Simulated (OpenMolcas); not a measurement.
# Re⁶⁺ among point charges: CASSCF and CASPT2 levels and susceptibility

How does a field of 6 point charges split the states of Re⁶⁺, and what χT follows?

The numbers are computed with OpenMolcas 26.06 (state-averaged CASSCF and CASPT2, spin-orbit coupling by RASSI with atomic mean-field integrals), except any that are marked as measured or tabulated.

### 1 Starting point

| Item | Value |
| --- | --- |
| Species | Re⁶⁺ (rhenium, Z = 75, 69 electrons) |
| Basis | ANO-RCC-VDZP [7s6p4d2f1g], 68 functions |
| Scalar Hamiltonian | DKH2, point nucleus |
| Inactive shells | 1s 2s 2p 3s 3p 3d 4s 4p 4d 4f 5s 5p |
| Active space | 1 electron in 5 orbitals (5d) |
| Some configurations of this space | 5d |
| Orbitals | optimised for each spin and parity, averaged over all roots |

The outer shells:

5d
```
5d [↑ ][  ][  ][  ][  ]
```

The ion sits among 6 point charges of -1.7 e arranged as an octahedron (Oh), 2.14 Å from the ion.

The work runs as a chain of OpenMolcas steps in one folder; each step below is one input file. Labels, J, g values, rates, χT and fits are worked out afterwards by a script from the matrices that RASSI stores. The input lists half of the charges; inversion (Group=XYZ) makes the rest.

### 2 GATEWAY and SEWARD: basis and integrals

a.inp reads:

```
&GATEWAY
Coord
1

Re 0.0 0.0 0.0
Basis=ANO-RCC-VDZP
Group=XYZ
NoMove
AngMom=0.0 0.0 0.0
AMFI
XField
3 Angstrom 0
2.140000 0.000000 0.000000 -1.700000
0.000000 2.140000 0.000000 -1.700000
0.000000 0.000000 2.140000 -1.700000
&SEWARD
```

Run with:

```
OMP_NUM_THREADS=1 MOLCAS_MEM=1689 MOLCAS_PROJECT=a pymolcas a.inp > a.log
```

The program printed:

```text
Basis set label: RE.ANO-RCC...7S6P4D2F1G.

      Electronic valence basis set:
      ------------------
      Associated Effective Charge  75.000000 au
      Associated Actual Charge     75.000000 au
      Nuclear Model: Point charge

      Shell  nPrim  nBasis  Cartesian Spherical Contaminant
         s      24       7        X
         p      21       6        X
         d      15       4                 X
         f      11       2                 X
         g       4       1                 X
                  Relativistic Douglas-Kroll-Hess integrals:
                    - DKH order of Hamiltonian: 2
                    - DKH order of Properties : 0
                  Atomic mean-field integrals
```

### 3 CASSCF: doublets of even parity, 5 roots

a.inp reads:

```
&RASSCF
FileOrb=start.orb
Symmetry=1
Spin=2
nActEl=1 0 0
Inactive=15 19
Ras2=5 0
CIRoot=5 5 1
SDav=5
CIMx=300
Iter=120 100
PrWF=0.3
OrbListing=Nothing
MaxOrb=0
>>> COPY $Project.JobIph JOB001
```

start.orb holds the contracted functions of the basis, ordered by shell, or the orbitals of the step before.

The program printed, shortened:

```text
[...]
      Number of active orbitals                  5
[...]
      Spin quantum number                      0.5
[...]
      Active orbitals                            5   0
[...]
      Number of CSFs                             5
      Number of root(s) required                 5
[...]
      Convergence after  8 iterations
[...]
      Natural orbitals and occupation numbers for root  1
      sym 1:   1.000000  -0.000000   0.000000  -0.000000   0.000000
      Natural orbitals and occupation numbers for root  2
      sym 1:  -0.000000   1.000000   0.000000  -0.000000   0.000000
      Natural orbitals and occupation numbers for root  3
      sym 1:  -0.000000   0.000000   0.000000   1.000000   0.000000
::    RASSCF root number  1 Total energy: -16684.10105040
::    RASSCF root number  2 Total energy: -16684.10105040
::    RASSCF root number  3 Total energy: -16684.10105040
::    RASSCF root number  4 Total energy: -16684.07430756
::    RASSCF root number  5 Total energy: -16684.07430756
```

### 4 State interaction with spin-orbit coupling

a.inp reads:

```
&RASSI
NrOfJobIphs=1 5
1 2 3 4 5
IphNames
JOB001
EJob
SpinOrbit
DIPRint=1.0
SOCoupling=1000.0
Subsets=2
Property=9
'ANGMOM' 1 'ANGMOM' 2 'ANGMOM' 3 'MLTPL  1' 1 'MLTPL  1' 2 'MLTPL  1' 3
'AMFI' 1 'AMFI' 2 'AMFI' 3
SOProperty=3
'ANGMOM' 1 'ANGMOM' 2 'ANGMOM' 3
```

The program printed, shortened:

```text
SPIN-FREE ENERGIES:
  (Shifted by EMIN (a.u.) =     -16684.1010503996)
 SF State       Relative EMIN(au)   Rel lowest level(eV)    D:o, cm**(-1)      L_eff
     1             0.0000000000        0.0000000000              0.0000         2.0
     2             0.0000000000        0.0000000000              0.0000         2.0
     3             0.0000000000        0.0000000000              0.0000         2.0
     4             0.0267428433        0.7277098386           5869.3757         2.0
     5             0.0267428433        0.7277098386           5869.3757         2.0
     Dipole printing threshold changed to   1.00000000E+00
Eigenvalues of complex Hamiltonian:
   -----------------------------------
  (Shifted by EMIN (a.u.) =     -16684.1010503996)
 SO State       Relative EMIN(au)   Rel lowest level(eV)    D:o, cm**(-1)     J-value
     1            -0.0255806893        0.0000000000              0.0000         1.2
     2            -0.0255806893        0.0000000000              0.0000         1.2
     3            -0.0255806893        0.0000000001              0.0000         1.2
     4            -0.0255806893        0.0000000001              0.0000         1.2
     5             0.0220573044        1.2962958458          10455.3311         2.0
     6             0.0220573044        1.2962958458          10455.3311         2.0
     7             0.0412948804        1.8197769593          14677.4910         2.0
     8             0.0412948805        1.8197769594          14677.4910         1.9
     9             0.0412948804        1.8197769593          14677.4910         2.0
    10             0.0412948805        1.8197769594          14677.4910         1.9
Weights of the five most important spin-orbit-free states for each spin-orbit state.
[...]
```

These steps: 2.7 s of run time, 1 thread of Arm Neoverse V2, shared host.

Spin-free states, with their symmetry labels:

```
state  degeneracy  E (cm-1)  free-ion L (%)
  2T2           3         0         D (100)
   2E           2      5869         D (100)
```

With spin-orbit coupling:

| E (cm-1) | Degeneracy | Label | 2S+1 | g |
| --- | --- | --- | --- | --- |
| 0.0 | 4 | Γ8 | 2 |  |
| 10455 | 2 | Γ7 | 2 | 2.00 2.00 2.00 |
| 14677 | 4 | Γ8 | 2 |  |

Principal g values are given for doublets only; a zero marks a field direction without first-order Zeeman splitting.

Powder χT (cm³ K/mol): 0.25 at 2 K, 0.25 at 5 K, 0.25 at 10 K, 0.25 at 20 K, 0.25 at 50 K, 0.25 at 100 K, 0.25 at 150 K, 0.25 at 200 K, 0.25 at 250 K, 0.25 at 300 K.

A ligand-field fit to the states below 45000 cm-1 gives 10Dq = 5869 cm-1, the gap between the two states.

### 5 CASPT2: IPEA 0.25, imaginary shift 0.1 (closed shells correlated: 5s 5p)

a.inp reads:

```
>>> COPY JOB001 $Project.JobIph
&CASPT2
Multistate=5 1 2 3 4 5
NoMult
Frozen=14 16
IPEA=0.25
Imaginary=0.1
MaxIter=60
WThr=0.0 0.3 0.05
PrWF=0.5
NoMix
```

Run with:

```
OMP_NUM_THREADS=1 MOLCAS_MEM=1689 MOLCAS_PROJECT=a pymolcas a.inp > a.log
```

The program printed:

```text
Orbital specifications:
      -----------------------

      Symmetry species                           1   2
                                                ag  au
      Frozen orbitals                           14  16
      Inactive orbitals                          1   3
      Active orbitals                            5   0
      Secondary orbitals                        16  13
      Deleted orbitals                           0   0
      Number of basis functions                 36  32
Type of calculation                        SS-CASPT2
      Fock operator                              state-specific
      IPEA shift                                 0.25
      Real shift                                 0.00
      Imaginary shift                            0.10
      The input orbitals will be transformed to quasi-canonical
Reference energy:      -16684.1010503996
      E2 (Non-variational):      -0.1477119339
      Shift correction:          -0.0000435291
      E2 (Variational):          -0.1477554629
      Total energy:          -16684.2488058625
      Residual norm:              0.0000000528
      Reference weight:           0.97634
      Contributions to the CASPT2 correlation energy
      Active & Virtual Only:         -0.0000000000
      One Inactive Excited:          -0.0296834070
      Two Inactive Excited:          -0.1180285269
Reference energy:      -16684.1010503996
      E2 (Non-variational):      -0.1474235426
      Shift correction:          -0.0000432097
      E2 (Variational):          -0.1474667523
      Total energy:          -16684.2485171518
      Residual norm:              0.0000000524
      Reference weight:           0.97644
      Contributions to the CASPT2 correlation energy
      Active & Virtual Only:         -0.0000000000
      One Inactive Excited:          -0.0293945667
      Two Inactive Excited:          -0.1180289759
::    CASPT2 Root  1     Total energy: -16684.24880586
::    CASPT2 Root  2     Total energy: -16684.24851715
::    CASPT2 Root  3     Total energy: -16684.24880789
::    CASPT2 Root  4     Total energy: -16684.22165726
::    CASPT2 Root  5     Total energy: -16684.22168822
```

This run took 0.82 s in all on 1 thread of Arm Neoverse V2, shared host.

SS-CASPT2: lowest energy less the reference's lowest, -0.1477 hartree; reference weights 0.976.

Spin-free states, with their symmetry labels:

| state | degeneracy | E (cm-1) | free-ion L (%) |
| --- | --- | --- | --- |
| 2T2 | 3 | 0 | D (100) |
| 2E | 2 | 5934 | D (100) |

With spin-orbit coupling:

| E (cm-1) | Degeneracy | Label | 2S+1 | g |
| --- | --- | --- | --- | --- |
| 0 | 4 | Γ8 | 2 |  |
| 10440 | 2 | Γ7 | 2 | 2.00 2.00 2.00 |
| 14710 | 4 | Γ8 | 2 |  |

Powder χT (cm³ K/mol): 0.25 at 2 K, 0.25 at 5 K, 0.25 at 10 K, 0.25 at 20 K, 0.25 at 50 K, 0.25 at 100 K, 0.25 at 150 K, 0.25 at 200 K, 0.25 at 250 K, 0.25 at 300 K.

A ligand-field fit to the states below 45000 cm-1 gives 10Dq = 5934 cm-1, the gap between the two states.

### 6 The methods side by side

A. CASSCF
B. SS-CASPT2, IPEA 0.25, imaginary shift 0.1 (closed shells correlated: 5s 5p)

```
method  ground state  first state of that spin (cm-1)  first gap with spin-orbit (cm-1)  χT at 300 K
     A           2T2                          2E 5869                           10455.3         0.25
     B           2T2                          2E 5934                           10441.3         0.25
```

### 7 What came out

| quantity | value |
| --- | --- |
| method | SS-CASPT2, IPEA 0.25, imaginary shift 0.1 (closed shells correlated: 5s 5p) |
| spin-free ground state | 2T2, 3-fold in its orbital part |
| first state of the same spin within the active space | 2E at 5930 cm⁻¹ |
| lowest level | 4-fold Γ8 |
| next level | 10441.3 cm⁻¹ |
| χT at 300 K | 0.25 cm³ K/mol |
| effective moment at 300 K | 1.42 μB |

Cost by method:

```
                                              method  time of its own steps  time with the reference
                                           A. CASSCF                  2.7 s                    2.7 s
B. SS-CASPT2, IPEA 0.25, imaginary shift 0.1, +5s 5p                 0.82 s                    3.5 s
```

Times are of one thread on a shared host.

**Reading.** The spin-free ground state (2T2) comes to 100 % from free-ion D terms and keeps the highest spin of the shell. χT at 300 K is 0.25, against 0.38 cm³ K/mol for the spin alone, so orbital moment lowers it. A ligand-field fit to the states below 45000 cm-1 gives 10Dq = 5934 cm-1, the gap between the two states. CASPT2 does not keep the components of a term degenerate, and the means are used. The field of point charges can differ much from that of real complexes. This is an electrostatic model: the charges have no orbitals.
